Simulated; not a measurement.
# MgVCl2O (Cm): settings compared

Aim: see how the results for MgVCl2O move with the level of theory and the settings. Levels: PBE, PBEsol. Tasks: single point, relaxation of cell and atoms.

All numbers are computed with an electronic-structure code; they aren't measurements. Logs are shortened: lines on timing, memory, paths and dates and some standing lists are left out, and cuts for length are marked.

### 1 Starting point

It takes space group Cm (No. 8, monoclinic). Conventional cell: a = 13.241 Å, b = 3.923 Å, c = 4.318 Å, α = 90.00°, β = 108.86°, γ = 90.00°. Around V (site symmetry m) lie 2 O at 2.16 Å. Cl (site symmetry m) is surrounded by 2 V at 2.54 Å and 2 Mg at 2.75 to 2.80 Å. Cl (site symmetry m) has 2 V at 2.58 Å and 2 Mg at 2.65 to 2.66 Å as nearest neighbours. Mg (site symmetry m) is surrounded by 2 O at 1.96 Å. O (site symmetry m) has 2 Mg at 1.96 Å and 2 V at 2.16 Å as nearest neighbours.

The cell comes from a database or a generator and needn't be the stable form of this composition.

### 2 Single point, PBE

File input.yaml:

```yaml
crystal:
  lattice:
    - [6.6203369699, -1.9615760065, 0.0]
    - [6.6203369699, 1.9615760065, 0.0]
    - [-1.3957237544, 0.0, 4.0863273679]
  atoms:
    - { symbol: V, position: [0.0014305, 0.0014305, 0.978458] }
    - { symbol: Cl, position: [0.630228, 0.630228, 0.111547] }
    - { symbol: Cl, position: [0.367776, 0.367776, 0.846483] }
    - { symbol: Mg, position: [0.490922, 0.490922, 0.466429] }
    - { symbol: O, position: [0.9960985, 0.9960985, 0.473592] }
hamiltonian:
  xc: pbe
  pseudopotentials: { kind: paw }
kpoints:
  mp_grid: { grid: [7, 7, 7] }
scf:
  occupations: { method: fermi_dirac, width: 0.05 }
output:
  forces: true
  stress: true
  eigenvalues: true
  write_density: true
  write_potential: true
  elf: true
  volumetric_format: npy
```

Potentials or basis: built-in PAW.

The run is started by

```
$ dft run input.yaml --threads 2 --pin off --max-ram 5632MiB --backend cpu --events-out ev --progress --plain --runs-dir out
```

The log of the run:

```text
Warning: RAYON_NUM_THREADS=2 ignored (pool sized by the plan → 2); use --threads N
Engine: dft, aarch64-unknown-linux-gnu
Pseudopotentials: kind: paw
Pseudopotential: V, paw, valence charge 13, recommended cutoff 420 eV (normal), V.paw
Pseudopotential: Cl, paw, valence charge 7, recommended cutoff 420 eV (normal), Cl.paw
Pseudopotential: Mg, paw, valence charge 10, recommended cutoff 420 eV (normal), Mg.paw
Pseudopotential: O, paw, valence charge 6, recommended cutoff 420 eV (normal), O.paw
Functional definition: PBE
  parameter kappa = 0.804
  parameter beta = 0.06672455060314922
  exchange = pbe_x(kappa = kappa, mu = beta*pi^2/3)
  correlation = pbe_c(beta = beta)
Crystal: 5 atoms, lattice volume = 106.132 Å³
Basis set: ecut = 420 eV, 2089 PW (Γ), exchange–correlation on 96×96×60 points (8 copies of the dense FFT grid, shifted against one another)
Bands: 27, of which v1, the nominal top of the filled ones, is band 22 counted from 1 (21 counted from 0)
Symmetry: 2 space group operations
Space group: Cm (ITA 8), of the structure as read, at distance tolerance 4.7e-5 Å
k-points: 100 of 343 (time reversal used)
Non-local potential: V, projectors of the file, l = 0: 3, l = 1: 2, l = 2: 3, l = 3: 1
Non-local potential: Cl, projectors of the file, l = 0: 2, l = 1: 2, l = 2: 2
Non-local potential: Mg, projectors of the file, l = 0: 3, l = 1: 2, l = 2: 1
Non-local potential: O, projectors of the file, l = 0: 2, l = 1: 2, l = 2: 1
PAW form: soft (Blöchl's): semilocal exchange-correlation on the pseudo side does not see the compensation charge
PAW one-centre angular grid: V, 590 points (default); XC on 64 Gauss nodes
PAW one-centre angular grid: Cl, 110 points (default); XC on 64 Gauss nodes
PAW one-centre angular grid: Mg, 110 points (default); XC on 64 Gauss nodes
PAW one-centre angular grid: O, 110 points (default); XC on 64 Gauss nodes
Initial density: superposition of atomic densities (neutral atoms: chi_scale 0, normalization atom), corrected by the library's trained network
Initial wavefunctions: pseudopotential atomic-orbital guess
Functional: x = pbe(κ = 0.804, μ = 0.2195149727645171), c = pbe(β = 0.06672455060314922)
SCF iter   1: F=—  HF=-7566.869883 eV  |F-HF|=—  |Δ(HF+E_count)|=         —  Δρ=1.08e-2  dr2=5.82e-2  ethr=1.77e-3  ⟨swp⟩=6.5  Hψ=12816  notcnv=0
preconditioner: auto → LDOS  [metal: Δε(μ)=0.040 eV  Ē_g=9.515 eV  σ=0.050 eV  W_gap=0.19  n_scr=24 (ndim 8)  ℏωp=18.7 eV  f_vac=0.219  D(μ)=9.34/eV (n_scr^D=118)  β→1.0]
SCF iter   2: F=—  HF=-7566.893776 eV  |F-HF|=—  |Δ(HF+E_count)|=   2.39e-2  Δρ=1.93e-2  dr2=1.38e-1  ethr=1.35e-4  ⟨swp⟩=2.3  Hψ=6114  notcnv=0
SCF iter   3: F=—  HF=-7566.864888 eV  |F-HF|=—  |Δ(HF+E_count)|=   2.89e-2  Δρ=4.35e-3  dr2=8.77e-3  ethr=1.35e-4  ⟨swp⟩=2.0  Hψ=4928  notcnv=0
SCF iter   4: F=—  HF=-7566.863284 eV  |F-HF|=—  |Δ(HF+E_count)|=   1.60e-3  Δρ=6.06e-4  dr2=4.17e-4  ethr=2.04e-5  ⟨swp⟩=2.4  Hψ=3739  notcnv=0
SCF iter   5: F=—  HF=-7566.863224 eV  |F-HF|=—  |Δ(HF+E_count)|=   6.01e-5  Δρ=2.06e-4  dr2=3.78e-5  ethr=9.69e-7  ⟨swp⟩=2.0  Hψ=3679  notcnv=0
SCF iter   6: F=—  HF=-7566.863232 eV  |F-HF|=—  |Δ(HF+E_count)|=   7.87e-6  Δρ=2.45e-4  dr2=2.44e-5  ethr=8.80e-8  ⟨swp⟩=2.0  Hψ=4007  notcnv=0
SCF iter   7: F=—  HF=-7566.863227 eV  |F-HF|=—  |Δ(HF+E_count)|=   4.85e-6  Δρ=4.17e-5  dr2=9.55e-7  ethr=5.67e-8  ⟨swp⟩=1.0  Hψ=2700  notcnv=0
SCF iter   8: F=—  HF=-7566.863227 eV  |F-HF|=—  |Δ(HF+E_count)|=   1.49e-7  Δρ=1.78e-5  dr2=1.88e-7  ethr=2.22e-9  ⟨swp⟩=2.5  Hψ=4368  notcnv=0
SCF iter   9: F=-7566.863227 eV  HF=-7566.863227 eV  |F-HF|=1.83e-8  |Δ(HF+E_count)|=   2.33e-8  Δρ=9.10e-6  dr2=5.96e-8  ethr=2.33e-10  ⟨swp⟩=8.0  Hψ=16870  notcnv=0
SCF 1 converged in 9 iterations: F = -7566.863227 eV  dr2 = 5.96e-8
SCF converged after 9 iterations
Free energy (F): -7566.863227 eV
Harris-Foulkes:  -7566.863227 eV  (|F-HF|=1.83e-8)
Internal energy: -7566.786911 eV  (E = F + TS)
E sigma→0 (E₀):  -7566.825069 eV
Entropy (-TS):   -0.076316 eV (-15.263 meV/atom)
Fermi energy:    6.019763 eV
--- Per-component energies (eV) ---
  E_band       = -722.396659
  E_kinetic    = 906.120094
  E_local      = -5480.589602  (includes V_loc(G=0)·N_el)
  E_nonlocal   = 158.331747
  E_hartree    = 2244.528009
  E_xc         = -445.235574
  E_vxc        = -537.905637  (∫ρ·V_xc dr)
  E_paw        = -2883.387876  (= ΣΔE_a)
  E_vpaw       = -257.403443  (= ΣTr[D̂ρ^β])
  E_aug_tail   = 0.002879  (compensation charges beyond the density's cutoff)
  E_ewald      = -2066.556588
  E_smearing   = -0.076316  (= −TS)
  E_closure    = 0.000000  (closes the sum)
  Σ components = -7566.863227   (vs F -7566.863227, Δ=0.00e0)
--- Forces (eV/Å), atoms counted from 1 ---
  atom   1  V     -0.13744770    -0.00000000    -0.05361834
  atom   2  Cl    -0.35760379    -0.00000000    -0.14401448
  atom   3  Cl     0.30661729     0.00000000     0.09955406
  atom   4  Mg     0.05322735     0.00000000     0.04156750
  atom   5  O      0.13537085     0.00000000     0.05656566
  max |Σ_I F_I| component: 1.64e-4 eV/Å
--- Stress (GPa, compression-positive) ---
       -2.398469       0.000000       2.249319
        0.000000      -3.146541      -0.000000
        2.249323      -0.000000      -8.355276
  P = ⅓ Tr σ = -4.6334 GPa (-46.334 kbar)
--- Band table (eV; the first three rows and the last of 100) ---
  k-point 0: bands = ["-70.7458", "-58.7014", "-37.5604", "-37.5499", "-37.4034", "-32.7631", "-32.5567", "-32.4315", "-13.4402", "-11.3063", "-10.8492", "-0.9106", "-0.0623", "0.2103", "0.5217", "0.8234", "1.3041", "1.6302", "1.8903", "2.1759", "5.4494", "5.7015", "6.1293", "6.9702", "7.1508", "7.2642", "10.2422"]
  k-point 1: bands = ["-70.7458", "-58.7014", "-37.5604", "-37.5499", "-37.4034", "-32.7650", "-32.5566", "-32.4316", "-13.3957", "-11.3028", "-10.8485", "-0.9180", "-0.1274", "0.2308", "0.5037", "0.5377", "1.4552", "1.5161", "1.5352", "2.2022", "5.6338", "5.7138", "6.2241", "7.1909", "7.2756", "7.6215", "10.4261"]
  k-point 2: bands = ["-70.7458", "-58.7014", "-37.5604", "-37.5500", "-37.4032", "-32.7691", "-32.5565", "-32.4316", "-13.2918", "-11.2967", "-10.8476", "-0.9765", "-0.2188", "0.1296", "0.2900", "0.5729", "0.7790", "1.2702", "1.5366", "2.2853", "5.7305", "6.0418", "6.4790", "7.3013", "7.5545", "8.6562", "10.1525"]
  k-point 99: bands = ["-70.7457", "-58.7013", "-37.5603", "-37.5501", "-37.4042", "-32.7720", "-32.5560", "-32.4340", "-13.1771", "-11.2568", "-10.8472", "-0.9615", "-0.6088", "-0.0974", "0.2283", "0.5288", "0.6838", "0.9380", "1.4498", "2.2422", "5.8786", "6.3513", "6.6930", "7.1576", "7.9291", "9.2214", "10.7323"]
```

Run time: 20 s. Hardware: 2 threads of Arm Neoverse V2, shared host; peak memory 0.52 GiB.

What came out:

```yaml
Free_energy: -7566.8632 eV
Pressure: -4.6 GPa
Largest_force: 0.386 eV/Å
Band_gap_on_the_k_mesh: none (metal or under the smearing width)
```

Forces on the atoms (eV/Å):
```
V   -0.137  0.000 -0.054
Cl  -0.358  0.000 -0.144
Cl   0.307  0.000  0.100
Mg   0.053  0.000  0.042
O    0.135  0.000  0.057
```

Stress tensor (GPa, compression positive):
```
-2.40  0.00  2.25
 0.00 -3.15  0.00
 2.25  0.00 -8.36
```

Caveat: an odd number of electrons without spin polarisation forces a metal; a magnetic or distorted state may lie lower; the run has no spin polarisation; semilocal functionals often make such compounds metallic where correlation or magnetic order opens a gap, which also shifts bond lengths. With open d or f shells a metallic result of PBE can be an artefact of self-interaction; +U or a hybrid may open a gap.

### 3 Single point, PBE, collinear spin, ferromagnetic start

Edit input.yaml of step 2 so:

```diff
@@ -6,3 +6,3 @@
   atoms:
-    - { symbol: V, position: [0.0014305, 0.0014305, 0.978458] }
+    - { symbol: V, position: [0.0014305, 0.0014305, 0.978458], spin: 2.0 }
     - { symbol: Cl, position: [0.630228, 0.630228, 0.111547] }
@@ -14,2 +14,4 @@
   pseudopotentials: { kind: paw }
+magnetization:
+  spin_polarized: true
 kpoints:
```

Potentials or basis: built-in PAW.

The run is started by

```
$ dft run input.yaml --threads 2 --pin off --max-ram 5632MiB --backend cpu --events-out ev --progress --plain --runs-dir out
```

It took 53 s on 2 threads of Arm Neoverse V2, shared host; peak memory 0.7 GiB.

The run converged. Its results:

```yaml
Free_energy: -7567.9965 eV
Pressure: -1.8 GPa
Largest_force: 0.304 eV/Å
Band_gap_on_the_k_mesh: 0.52 eV, indirect (least direct gap 0.65 eV)
Net_moment: 3.00 μB per cell
Absolute_moment: 3.11 μB per cell
Site_moments: V +2.18; Cl +0.00; Mg +0.00; O +0.05 μB
```

Forces on the atoms (eV/Å):
```
V    0.013  0.000  0.015
Cl  -0.277  0.000 -0.125
Cl   0.236  0.000  0.065
Mg   0.042  0.000  0.044
O   -0.014  0.000  0.001
```

Stress tensor (GPa, compression positive):
```
-1.23  0.00  0.21
 0.00 -2.39  0.00
 0.21  0.00 -1.91
```

Levels at points of the mesh, in eV from the valence-band top:
Spin up:
| k point | band 21 | band 22 | band 23 | band 24 | band 25 | band 26 |
| --- | --- | --- | --- | --- | --- | --- |
| (0.00, 0.00, 0.00) | -1.45 | -1.23 | -0.68 | 0.80 | 0.84 | 1.04 |
Spin down:
```tsv
k point	band 17	band 18	band 19	band 20	band 21	band 22	band 23	band 24
(0.00, 0.00, 0.00)	-4.65	-4.23	-3.85	-3.51	1.15	1.21	1.25	1.94
```

Caveat: odd divisions of the mesh miss points on the zone boundary, where band edges often lie, so the gap on the mesh can be too wide.

(Part 1 of 2 ends here.)
